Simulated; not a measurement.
# InSbSeS2: what a guessed cell relaxes into, part 2 of 4

Where does this trial cell of InSbSeS2 go when cell and atoms are let free?

DFT PBE, scalar-relativistic, plane waves, PAW. The steps go on from the part before.

**3. Coarse relaxation**

input.yaml

```yaml
crystal:
  lattice:
    - [4.87327954, 0.0, 0.0]
    - [0.0, 4.9242252, 0.0]
    - [0.0, 0.0, 4.89757229]
  atoms:
    - { symbol: In, position: [0.5, 0.5, 0.51132101] }
    - { symbol: Sb, position: [0.0, 0.0, 0.004458] }
    - { symbol: Se, position: [0.5, 0.0, 0.481143] }
    - { symbol: S, position: [0.0, 0.5, 0.504843] }
    - { symbol: S, position: [0.5, 0.5, 0.998236] }
basis:
  ecutwfc: 420
kpoints:
  mp_grid: { grid: [4, 4, 4] }
hamiltonian:
  xc: pbe
scf:
  occupations: { method: gaussian, width: 0.1 }
  lower_state_search: "off"
output:
  forces: true
  stress: true
  eigenvalues: true
relax:
  adjacent_minimum: "off"
  f_tol: 0.04
  max_steps: 70
  cell: { stress_tol: 0.4 }
```

Launch:

```
dft run input.yaml --threads 1 --pin off --max-ram 2560MiB --backend cpu --events-out ev --progress --plain --runs-dir out
```

Standard output:

```text
Warning: RAYON_NUM_THREADS=1 ignored (pool sized by the plan → 1); use --threads N
Engine: dft, aarch64-unknown-linux-gnu
Pseudopotentials: kind: paw
Pseudopotential: In, paw, valence charge 13, recommended cutoff 420 eV (normal), In.paw
Pseudopotential: Sb, paw, valence charge 15, recommended cutoff 420 eV (normal), Sb.paw
Pseudopotential: Se, paw, valence charge 16, recommended cutoff 420 eV (normal), Se.paw
Pseudopotential: S, paw, valence charge 6, recommended cutoff 420 eV (normal), S.paw
Functional definition: PBE
  parameter kappa = 0.804
  parameter beta = 0.06672455060314922
  exchange = pbe_x(kappa = kappa, mu = beta*pi^2/3)
  correlation = pbe_c(beta = beta)
Crystal: 5 atoms, lattice volume = 117.528 Å³
Basis set: ecut = 420 eV, 2309 PW (Γ), exchange–correlation on 72×72×72 points (8 copies of the dense FFT grid, shifted against one another)
Bands: 34, of which v1, the nominal top of the filled ones, is band 28 counted from 1 (27 counted from 0)
Symmetry: 4 space group operations
Space group: Pmm2 (ITA 25), of the structure as read, at distance tolerance 4.9e-5 Å
k-points: 27 of 64 (time reversal used)
Non-local potential: In, projectors of the file, l = 0: 2, l = 1: 2, l = 2: 2, l = 3: 2
Non-local potential: Sb, projectors of the file, l = 0: 2, l = 1: 2, l = 2: 2, l = 3: 2
Non-local potential: Se, projectors of the file, l = 0: 2, l = 1: 2, l = 2: 3, l = 3: 1
Non-local potential: S, projectors of the file, l = 0: 2, l = 1: 2, l = 2: 2
PAW form: soft (Blöchl's): semilocal exchange-correlation on the pseudo side does not see the compensation charge
PAW one-centre angular grid: In, 590 points (default); XC on 64 Gauss nodes
PAW one-centre angular grid: Sb, 590 points (default); XC on 64 Gauss nodes
PAW one-centre angular grid: Se, 590 points (default); XC on 64 Gauss nodes
PAW one-centre angular grid: S, 110 points (default); XC on 64 Gauss nodes
Initial density: superposition of atomic densities (neutral atoms: chi_scale 0, normalization atom), corrected by the library's trained network
Initial wavefunctions: pseudopotential atomic-orbital guess
Functional: x = pbe(κ = 0.804, μ = 0.2195149727645171), c = pbe(β = 0.06672455060314922)
SCF iter   1: F=—  HF=-19353.585023 eV  |F-HF|=—  |Δ(HF+E_count)|=         —  Δρ=2.19e-3  dr2=9.86e-3  ethr=1.77e-3  ⟨swp⟩=7.8  Hψ=4295  notcnv=0
preconditioner: auto → Kerker (q_TF=auto, 2.411 Å⁻¹)  [metal: Δε(μ)=0.023 eV  Ē_g=11.079 eV  σ=0.100 eV  W_gap=0.13  n_scr=26 (ndim 8)  ℏωp=20.6 eV  f_vac=0.000  D(μ)=1.30/eV (n_scr^D=6)]
SCF iter   2: F=—  HF=-19353.583358 eV  |F-HF|=—  |Δ(HF+E_count)|=   1.67e-3  Δρ=1.31e-3  dr2=4.03e-3  ethr=1.76e-5  ⟨swp⟩=1.0  Hψ=1139  notcnv=0
SCF iter   3: F=—  HF=-19353.582845 eV  |F-HF|=—  |Δ(HF+E_count)|=   5.13e-4  Δρ=3.52e-4  dr2=1.86e-4  ethr=7.19e-6  ⟨swp⟩=2.0  Hψ=1501  notcnv=0
SCF iter   4: F=—  HF=-19353.582790 eV  |F-HF|=—  |Δ(HF+E_count)|=   5.46e-5  Δρ=1.59e-4  dr2=6.39e-5  ethr=3.31e-7  ⟨swp⟩=2.0  Hψ=1465  notcnv=0
SCF iter   5: F=—  HF=-19353.582961 eV  |F-HF|=—  |Δ(HF+E_count)|=   1.71e-4  Δρ=5.83e-5  dr2=9.09e-6  ethr=1.14e-7  ⟨swp⟩=2.7  Hψ=1697  notcnv=0
SCF iter   6: F=—  HF=-19353.582961 eV  |F-HF|=—  |Δ(HF+E_count)|=   3.89e-7  Δρ=3.36e-5  dr2=1.59e-6  ethr=1.62e-8  ⟨swp⟩=2.0  Hψ=1639  notcnv=0
SCF iter   7: F=—  HF=-19353.582961 eV  |F-HF|=—  |Δ(HF+E_count)|=   2.94e-7  Δρ=7.89e-6  dr2=1.57e-7  ethr=2.84e-9  ⟨swp⟩=2.0  Hψ=1635  notcnv=0
SCF iter   8: F=-19353.582961 eV  HF=-19353.582961 eV  |F-HF|=1.43e-9  |Δ(HF+E_count)|=   2.86e-8  Δρ=2.24e-6  dr2=1.21e-8  ethr=1.79e-10  ⟨swp⟩=8.3  Hψ=3931  notcnv=0
SCF 1 converged in 8 iterations: F = -19353.582961 eV  dr2 = 1.21e-8
relax step   1: F+E_penalty+E_count = -19353.58296101 eV  Δ(F+E_penalty+E_count) = +0.000e0 eV  max|allowed force component| = 7.869e-1 eV/Å  Δτ_max = 0.0000 Å  P = +6.401 GPa  Ω = 117.528 Å³  (8 SCF iters, dr2 threshold 1.00e-7 eV, accepted)
Crystal: 5 atoms, lattice volume = 127.347 Å³
Basis set: ecut = 420 eV, 2501 PW (Γ), exchange–correlation on 72×72×72 points (8 copies of the dense FFT grid, shifted against one another)
Initial density: handed on by an earlier stage of this run
Initial wavefunctions: those handed on with the density
iter 1 solved again at ethr=7.20e-5 eV; its pass at ethr=3.10e-3 eV (dr2=4.03e-2 eV) is discarded
SCF iter   1: F=—  HF=-19353.913247 eV  |F-HF|=—  |Δ(HF+E_count)|=         —  Δρ=4.62e-3  dr2=4.10e-2  ethr=7.20e-5  ⟨swp⟩=1.6  Hψ=5688  notcnv=0
preconditioner: auto → Resta (q_TF=auto, 2.379 Å⁻¹)  ε∞=4.4  [insulator: Δε(μ)=0.226 eV  Ē_g=10.688 eV  σ=0.100 eV  W_gap=0.67  n_scr=26 (ndim 8)  ℏωp=19.7 eV  f_vac=0.002  D(μ)=1.88/eV (n_scr^D=6)  ε∞_Penn≈4.4]
SCF iter   2: F=—  HF=-19353.906809 eV  |F-HF|=—  |Δ(HF+E_count)|=   6.44e-3  Δρ=2.28e-3  dr2=1.05e-2  ethr=7.20e-5  ⟨swp⟩=1.2  Hψ=927  notcnv=0
SCF iter   3: F=—  HF=-19353.905498 eV  |F-HF|=—  |Δ(HF+E_count)|=   1.31e-3  Δρ=3.28e-4  dr2=1.84e-4  ethr=1.88e-5  ⟨swp⟩=2.8  Hψ=1612  notcnv=0
SCF iter   4: F=—  HF=-19353.905707 eV  |F-HF|=—  |Δ(HF+E_count)|=   2.09e-4  Δρ=1.52e-4  dr2=3.24e-5  ethr=3.28e-7  ⟨swp⟩=2.0  Hψ=1655  notcnv=0
SCF iter   5: F=—  HF=-19353.905723 eV  |F-HF|=—  |Δ(HF+E_count)|=   1.56e-5  Δρ=5.23e-5  dr2=5.19e-6  ethr=5.79e-8  ⟨swp⟩=2.0  Hψ=1662  notcnv=0
SCF iter   6: F=-19353.905726 eV  HF=-19353.905726 eV  |F-HF|=2.92e-7  |Δ(HF+E_count)|=   3.26e-6  Δρ=1.35e-5  dr2=3.32e-7  ethr=8.93e-10  ⟨swp⟩=5.4  Hψ=4512  notcnv=0
SCF 2 converged in 6 iterations: F = -19353.905726 eV  dr2 = 3.32e-7
relax step   2: F+E_penalty+E_count = -19353.90572631 eV  Δ(F+E_penalty+E_count) = -3.228e-1 eV  max|allowed force component| = 6.962e-1 eV/Å  Δτ_max = 0.0778 Å  P = +0.642 GPa  Ω = 127.347 Å³  energy of the carried Pulay correction = -2.066e-3 eV  (6 SCF iters, dr2 threshold 5.00e-7 eV, accepted)
Crystal: 5 atoms, lattice volume = 130.924 Å³
Basis set: ecut = 420 eV, 2589 PW (Γ), exchange–correlation on 72×72×72 points (8 copies of the dense FFT grid, shifted against one another)
iter 1 solved again at ethr=2.04e-4 eV; its pass at ethr=3.10e-3 eV (dr2=1.14e-1 eV) is discarded
SCF iter   1: F=—  HF=-19354.339598 eV  |F-HF|=—  |Δ(HF+E_count)|=         —  Δρ=8.77e-3  dr2=1.14e-1  ethr=2.04e-4  ⟨swp⟩=1.9  Hψ=5543  notcnv=0
preconditioner: auto → Resta (q_TF=auto, 2.368 Å⁻¹)  ε∞=4.3  [insulator: Δε(μ)=0.114 eV  Ē_g=10.670 eV  σ=0.100 eV  W_gap=0.51  n_scr=26 (ndim 8)  ℏωp=19.5 eV  f_vac=0.005  D(μ)=0.94/eV (n_scr^D=0)  ε∞_Penn≈4.3]
SCF iter   2: F=—  HF=-19354.320917 eV  |F-HF|=—  |Δ(HF+E_count)|=   1.87e-2  Δρ=4.23e-3  dr2=3.00e-2  ethr=2.04e-4  ⟨swp⟩=2.0  Hψ=1064  notcnv=0
preconditioner: auto → Kerker (q_TF=auto, 2.368 Å⁻¹)  [metal: Δε(μ)=0.092 eV  Ē_g=10.661 eV  σ=0.100 eV  W_gap=0.41  n_scr=26 (ndim 8)  ℏωp=19.5 eV  f_vac=0.005  D(μ)=1.08/eV (n_scr^D=2)]
SCF iter   3: F=—  HF=-19354.317908 eV  |F-HF|=—  |Δ(HF+E_count)|=   3.01e-3  Δρ=7.96e-4  dr2=1.95e-3  ethr=5.35e-5  ⟨swp⟩=2.0  Hψ=1805  notcnv=0
SCF iter   4: F=—  HF=-19354.317996 eV  |F-HF|=—  |Δ(HF+E_count)|=   8.76e-5  Δρ=3.14e-4  dr2=3.71e-4  ethr=3.48e-6  ⟨swp⟩=2.0  Hψ=1642  notcnv=0
SCF iter   5: F=—  HF=-19354.318059 eV  |F-HF|=—  |Δ(HF+E_count)|=   6.31e-5  Δρ=1.54e-4  dr2=8.66e-5  ethr=6.63e-7  ⟨swp⟩=2.0  Hψ=1649  notcnv=0
SCF iter   6: F=—  HF=-19354.318076 eV  |F-HF|=—  |Δ(HF+E_count)|=   1.71e-5  Δρ=6.13e-5  dr2=1.03e-5  ethr=1.55e-7  ⟨swp⟩=2.0  Hψ=1208  notcnv=0
SCF iter   7: F=—  HF=-19354.318079 eV  |F-HF|=—  |Δ(HF+E_count)|=   2.79e-6  Δρ=1.99e-5  dr2=9.96e-7  ethr=1.84e-8  ⟨swp⟩=2.0  Hψ=1380  notcnv=0
SCF iter   8: F=-19354.318080 eV  HF=-19354.318080 eV  |F-HF|=3.47e-8  |Δ(HF+E_count)|=   5.51e-7  Δρ=7.65e-6  dr2=1.21e-7  ethr=8.93e-10  ⟨swp⟩=7.1  Hψ=4251  notcnv=0
SCF 3 converged in 8 iterations: F = -19354.318080 eV  dr2 = 1.21e-7
relax step   3: F+E_penalty+E_count = -19354.31807960 eV  Δ(F+E_penalty+E_count) = -4.124e-1 eV  max|allowed force component| = 1.665e0 eV/Å  Δτ_max = 0.1924 Å  P = -0.292 GPa  Ω = 130.924 Å³  energy of the carried Pulay correction = -2.778e-3 eV  (8 SCF iters, dr2 threshold 5.00e-7 eV, accepted)
[... from here on, the SCF cycles and remarks between the steps are left out ...]
relax step   4: F+E_penalty+E_count = -19354.77230032 eV  Δ(F+E_penalty+E_count) = -4.542e-1 eV  max|allowed force component| = 1.245e0 eV/Å  Δτ_max = 0.1949 Å  P = -0.028 GPa  Ω = 132.711 Å³  energy of the carried Pulay correction = -3.127e-3 eV  (8 SCF iters, dr2 threshold 5.00e-7 eV, accepted)
relax step   5: F+E_penalty+E_count = -19355.12976612 eV  Δ(F+E_penalty+E_count) = -3.575e-1 eV  max|allowed force component| = 1.078e0 eV/Å  Δτ_max = 0.1950 Å  P = +0.763 GPa  Ω = 133.700 Å³  energy of the carried Pulay correction = -3.317e-3 eV  (9 SCF iters, dr2 threshold 5.00e-7 eV, accepted)
relax step   6: F+E_penalty+E_count = -19355.47400071 eV  Δ(F+E_penalty+E_count) = -3.442e-1 eV  max|allowed force component| = 8.597e-1 eV/Å  Δτ_max = 0.1952 Å  P = +0.962 GPa  Ω = 134.619 Å³  energy of the carried Pulay correction = -3.493e-3 eV  (9 SCF iters, dr2 threshold 5.00e-7 eV, accepted)
relax step   7: F+E_penalty+E_count = -19355.72218136 eV  Δ(F+E_penalty+E_count) = -2.482e-1 eV  max|allowed force component| = 7.185e-1 eV/Å  Δτ_max = 0.1942 Å  P = +0.635 GPa  Ω = 135.984 Å³  energy of the carried Pulay correction = -3.752e-3 eV  (7 SCF iters, dr2 threshold 5.00e-7 eV, accepted)
relax step   8: F+E_penalty+E_count = -19355.96367711 eV  Δ(F+E_penalty+E_count) = -2.415e-1 eV  max|allowed force component| = 6.262e-1 eV/Å  Δτ_max = 0.1277 Å  P = +0.013 GPa  Ω = 137.162 Å³  energy of the carried Pulay correction = -3.973e-3 eV  (7 SCF iters, dr2 threshold 5.00e-7 eV, accepted)
relax step   9: F+E_penalty+E_count = -19356.13114167 eV  Δ(F+E_penalty+E_count) = -1.675e-1 eV  max|allowed force component| = 5.704e-1 eV/Å  Δτ_max = 0.1475 Å  P = +0.472 GPa  Ω = 136.878 Å³  energy of the carried Pulay correction = -3.920e-3 eV  (7 SCF iters, dr2 threshold 5.00e-7 eV, accepted)
relax step  10: F+E_penalty+E_count = -19356.21741237 eV  Δ(F+E_penalty+E_count) = -8.627e-2 eV  max|allowed force component| = 2.840e-1 eV/Å  Δτ_max = 0.0540 Å  P = -0.250 GPa  Ω = 138.354 Å³  energy of the carried Pulay correction = -4.195e-3 eV  (7 SCF iters, dr2 threshold 5.00e-7 eV, accepted)
relax step  11: F+E_penalty+E_count = -19356.07591257 eV  Δ(F+E_penalty+E_count) = +1.415e-1 eV  max|allowed force component| = 9.848e-1 eV/Å  Δτ_max = 0.0950 Å  P = +0.681 GPa  Ω = 132.736 Å³  energy of the carried Pulay correction = -3.131e-3 eV  (9 SCF iters, dr2 threshold 5.00e-7 eV, rejected (line search))
relax step  12: F+E_penalty+E_count = -19356.22724092 eV  Δ(F+E_penalty+E_count) = -9.829e-3 eV  max|allowed force component| = 3.232e-1 eV/Å  Δτ_max = 0.0451 Å  P = +0.560 GPa  Ω = 137.353 Å³  energy of the carried Pulay correction = -4.008e-3 eV  (10 SCF iters, accepted)
relax step  13: F+E_penalty+E_count = -19356.23946358 eV  Δ(F+E_penalty+E_count) = -1.222e-2 eV  max|allowed force component| = 3.187e-2 eV/Å  Δτ_max = 0.0381 Å  P = -0.128 GPa  Ω = 137.454 Å³  energy of the carried Pulay correction = -4.027e-3 eV  (7 SCF iters, dr2 threshold 5.00e-7 eV, accepted)
relax step  14: F+E_penalty+E_count = -19356.29712931 eV  Δ(F+E_penalty+E_count) = -5.767e-2 eV  max|allowed force component| = 3.568e-2 eV/Å  Δτ_max = 0.0000 Å  P = +0.517 GPa  Ω = 137.454 Å³  stress off target by 1.61e0 GPa  SCF on the basis re-selected at this cell (its energy is not comparable with the rows above)  (8 SCF iters)
relax step  15: F+E_penalty+E_count = -19356.32198710 eV  Δ(F+E_penalty+E_count) = -2.486e-2 eV  max|allowed force component| = 5.615e-2 eV/Å  Δτ_max = 0.0342 Å  P = +0.123 GPa  Ω = 139.831 Å³  energy of the carried Pulay correction = -3.757e-4 eV  (6 SCF iters, dr2 threshold 5.00e-7 eV, accepted)
relax step  16: F+E_penalty+E_count = -19356.32348344 eV  Δ(F+E_penalty+E_count) = -1.496e-3 eV  max|allowed force component| = 1.954e-2 eV/Å  Δτ_max = 0.0183 Å  P = -0.007 GPa  Ω = 140.921 Å³  energy of the carried Pulay correction = -5.502e-4 eV  (6 SCF iters, dr2 threshold 1.97e-7 eV, accepted)
Basis set: ecut = 420 eV, 2753 PW (Γ), exchange–correlation on 64×64×90 points (8 copies of the dense FFT grid, shifted against one another)
iter 1 solved again at ethr=2.95e-7 eV; its pass at ethr=3.10e-3 eV (dr2=1.65e-4 eV) is discarded
SCF iter   1: F=—  HF=-19356.319545 eV  |F-HF|=—  |Δ(HF+E_count)|=         —  Δρ=2.87e-4  dr2=3.37e-6  ethr=2.95e-7  ⟨swp⟩=3.0  Hψ=6359  notcnv=0
preconditioner: auto → LDOS  [metal: Δε(μ)=0.086 eV  Ē_g=11.014 eV  σ=0.100 eV  W_gap=0.42  n_scr=28 (ndim 8)  ℏωp=18.8 eV  f_vac=0.118  D(μ)=0.89/eV (n_scr^D=2)  β→1.0]
SCF iter   2: F=—  HF=-19356.324004 eV  |F-HF|=—  |Δ(HF+E_count)|=   4.46e-3  Δρ=2.53e-5  dr2=2.45e-6  ethr=6.02e-9  ⟨swp⟩=2.7  Hψ=1521  notcnv=0
SCF iter   3: F=—  HF=-19356.323997 eV  |F-HF|=—  |Δ(HF+E_count)|=   6.17e-6  Δρ=1.93e-5  dr2=1.01e-6  ethr=4.37e-9  ⟨swp⟩=2.0  Hψ=1270  notcnv=0
SCF iter   4: F=—  HF=-19356.324003 eV  |F-HF|=—  |Δ(HF+E_count)|=   5.38e-6  Δρ=5.24e-6  dr2=6.75e-8  ethr=1.80e-9  ⟨swp⟩=2.0  Hψ=1196  notcnv=0
SCF iter   5: F=—  HF=-19356.324003 eV  |F-HF|=—  |Δ(HF+E_count)|=   4.24e-7  Δρ=1.86e-6  dr2=8.80e-9  ethr=1.20e-10  ⟨swp⟩=2.0  Hψ=1482  notcnv=0
SCF iter   6: F=-19356.324003 eV  HF=-19356.324003 eV  |F-HF|=1.53e-8  |Δ(HF+E_count)|=   3.66e-8  Δρ=8.15e-7  dr2=1.66e-9  ethr=5.71e-12  ⟨swp⟩=4.5  Hψ=3154  notcnv=0
SCF 17 converged in 6 iterations: F = -19356.324003 eV  dr2 = 1.66e-9
relax step  17: F+E_penalty+E_count = -19356.32400330 eV  Δ(F+E_penalty+E_count) = -5.199e-4 eV  max|allowed force component| = 1.978e-2 eV/Å  Δτ_max = 0.0000 Å  P = -0.010 GPa  Ω = 140.921 Å³  stress off target by 4.48e-2 GPa  SCF on the basis re-selected at this cell (its energy is not comparable with the rows above)  (6 SCF iters)
basis re-selected at this cell: Δ(F+E_penalty+E_count) = -5.199e-4 eV, ΔP = -0.003 GPa vs the last step (what re-selecting the basis moved, of the pressure what is left beyond the Pulay correction that the steps carried, after the strain that the cell walked since its last selection, with what the two solves' SCF thresholds leave and, on support functions, any second-order correction that the steps lacked; it is no measure of the basis error at this ecutwfc). The dense FFT grid was sized anew with the basis: this SCF ran on 32×32×45 points, the steps before it on 32×36×45, so part of this shift can come from that change (see relax.cell in the input reference). This SCF's stress stands 4.48e-2 GPa from its target on what of the cell is left free (relax.cell.stress_tol is 4.00e-1 GPa) and its largest allowed force component is 1.98e-2 eV/Å (relax.f_tol is 4.00e-2 eV/Å): within both
SCF converged after 6 iterations
Free energy (F): -19356.324003 eV
Harris-Foulkes:  -19356.324003 eV  (|F-HF|=1.53e-8)
Internal energy: -19356.319555 eV  (E = F + TS)
E sigma→0 (E₀):  -19356.321779 eV
Entropy (-TS):   -0.004448 eV (-0.890 meV/atom)
Fermi energy:    5.960583 eV
--- Per-component energies (eV) ---
  E_band       = -713.655973
  E_kinetic    = 777.684155
  E_local      = -6820.673452  (includes V_loc(G=0)·N_el)
  E_nonlocal   = 190.633158
  E_hartree    = 3095.839779
  E_xc         = -649.657620
  E_vxc        = -465.154739  (∫ρ·V_xc dr)
  E_paw        = -11841.886236  (= ΣΔE_a)
  E_vpaw       = -587.825042  (= ΣTr[D̂ρ^β])
  E_aug_tail   = -0.000571  (compensation charges beyond the density's cutoff)
  E_ewald      = -4108.258767
  E_smearing   = -0.004448  (= −TS)
  E_closure    = 0.000000  (closes the sum)
  Σ components = -19356.324003   (vs F -19356.324003, Δ=0.00e0)
--- Forces (eV/Å), atoms counted from 1 ---
  atom   1  In     0.00000000     0.00000000     0.01978416
  atom   2  Sb     0.00000000     0.00000000    -0.00045167
  atom   3  Se     0.00000000     0.00000000    -0.00996870
  atom   4  S      0.00000000     0.00000000    -0.01500516
  atom   5  S      0.00000000     0.00000000     0.00564913
  max |Σ_I F_I| component: 7.76e-6 eV/Å
--- Stress (GPa, compression-positive) ---
       -0.033200       0.000000       0.000000
        0.000000       0.044799       0.000000
        0.000000       0.000000      -0.042561
  P = ⅓ Tr σ = -0.0103 GPa (-0.103 kbar)
--- Band table (eV; the first three rows and the last of 27) ---
  k-point 0: bands = ["-41.5756", "-41.5677", "-41.5604", "-41.5355", "-41.5338", "-23.5476", "-23.5436", "-23.5162", "-23.5107", "-23.5035", "-8.4906", "-8.4106", "-8.2211", "-8.1858", "-8.1756", "-8.0624", "-5.4242", "-4.8273", "-2.3273", "1.1409", "1.2292", "1.7754", "4.4594", "4.4951", "4.5076", "4.8054", "5.2769", "5.3566", "5.9727", "6.7303", "8.3619", "8.4385", "10.9120", "11.4693"]
  k-point 1: bands = ["-41.5756", "-41.5677", "-41.5604", "-41.5355", "-41.5338", "-23.5476", "-23.5436", "-23.5162", "-23.5107", "-23.5035", "-8.5064", "-8.4025", "-8.2214", "-8.1861", "-8.1756", "-8.0173", "-5.4259", "-4.9801", "-2.1914", "1.1841", "1.2699", "1.9514", "4.3395", "4.3473", "4.4366", "4.4884", "5.2073", "5.2343", "5.8860", "7.2661", "8.5808", "8.6273", "10.8607", "11.6719"]
  k-point 2: bands = ["-41.5756", "-41.5677", "-41.5604", "-41.5355", "-41.5338", "-23.5476", "-23.5436", "-23.5162", "-23.5107", "-23.5035", "-8.5183", "-8.3973", "-8.2218", "-8.1865", "-8.1756", "-7.9709", "-5.4292", "-5.1206", "-2.0698", "1.2299", "1.3129", "2.1700", "3.9913", "4.2241", "4.3474", "4.4575", "5.1491", "5.1629", "5.6997", "7.8312", "8.7583", "8.7786", "10.7862", "11.9985"]
  k-point 26: bands = ["-41.5755", "-41.5677", "-41.5604", "-41.5355", "-41.5338", "-23.5444", "-23.5442", "-23.5173", "-23.5113", "-23.5027", "-8.4083", "-8.3986", "-8.3045", "-8.2356", "-8.1918", "-6.6596", "-6.1538", "-4.9011", "-3.6701", "-0.8388", "1.9351", "2.1432", "2.4397", "4.1806", "5.5372", "5.5578", "5.6814", "6.0038", "7.6733", "8.2519", "8.4233", "9.0055", "11.0991", "11.4684"]
--- Relaxed structure (15 steps of the walk, 14 accepted, 2 SCFs on fresh bases) ---
  F+E_penalty+E_count = -19356.32400330 eV   max|allowed force component| = 1.978e-2 eV/Å   (the final SCF, on the basis selected at the relaxed cell)
  cell:  # Å, volume = 140.9209 Å³
    - [4.705066707650974, 0.0, 0.0]
    - [0.0, 4.7814365584863525, 0.0]
    - [0.0, 0.0, 6.263990510933522]
  atoms:
    - { symbol: In, position: [0.5, 0.5, 0.5926636622998461] }
    - { symbol: Sb, position: [0.0, 0.0, 0.16022006954925172] }
    - { symbol: Se, position: [0.5, 0.0, 0.3940008756923776] }
    - { symbol: S, position: [0.0, 0.5, 0.3810416767759241] }
    - { symbol: S, position: [0.5, 0.5, 0.9720747256826009] }
```

Run time: 3.5 min. Hardware: 1 thread of Arm Neoverse V2, shared host; peak memory 0.45 GiB.

Step by step:

```csv
step,energy from step 1 (eV/cell),largest force component (eV/Å),pressure (GPa),volume (Å³)
1,0.0000,0.7869,6.40,117.53
2,-0.3228,0.6962,0.64,127.35
3,-0.7351,1.6654,-0.29,130.92
4,-1.1893,1.2452,-0.03,132.71
5,-1.5468,1.0783,0.76,133.70
6,-1.8910,0.8597,0.96,134.62
7,-2.1392,0.7185,0.63,135.98
8,-2.3807,0.6262,0.01,137.16
9,-2.5482,0.5704,0.47,136.88
10,-2.6345,0.2840,-0.25,138.35
11,-2.4930,0.9848,0.68,132.74
12,-2.6443,0.3232,0.56,137.35
13,-2.6565,0.0319,-0.13,137.45
14,-2.7142,0.0357,0.52,137.45
15,-2.7390,0.0562,0.12,139.83
16,-2.7405,0.0195,-0.01,140.92
17,-2.7410,0.0198,-0.01,140.92
```

Step 1 is the start. Steps 14, 17 each repeat the geometry before them on a plane-wave basis chosen anew, so the energy can jump there without any move. Step 11 was tried and not accepted.

|  | before | after | change |
| --- | --- | --- | --- |
| a (Å) | 4.873 | 4.705 | -3.5 % |
| b (Å) | 4.924 | 4.781 | -2.9 % |
| c (Å) | 4.898 | 6.264 | +27.9 % |
| volume (Å³/atom) | 23.51 | 28.18 | +19.9 % |
| shortest distance (Å) | 2.385 | 2.377 | -0.3 % |
| space group (0.01 Å) | Pmm2 | Pmm2 | same |

The end holds layers, chains or molecules that no bond joins, and this functional has no dispersion term, so the space between them comes out too large.

The run keeps the 4 symmetry operations of the start, so it could not have lowered the symmetry.

[end of part 2 of 4]
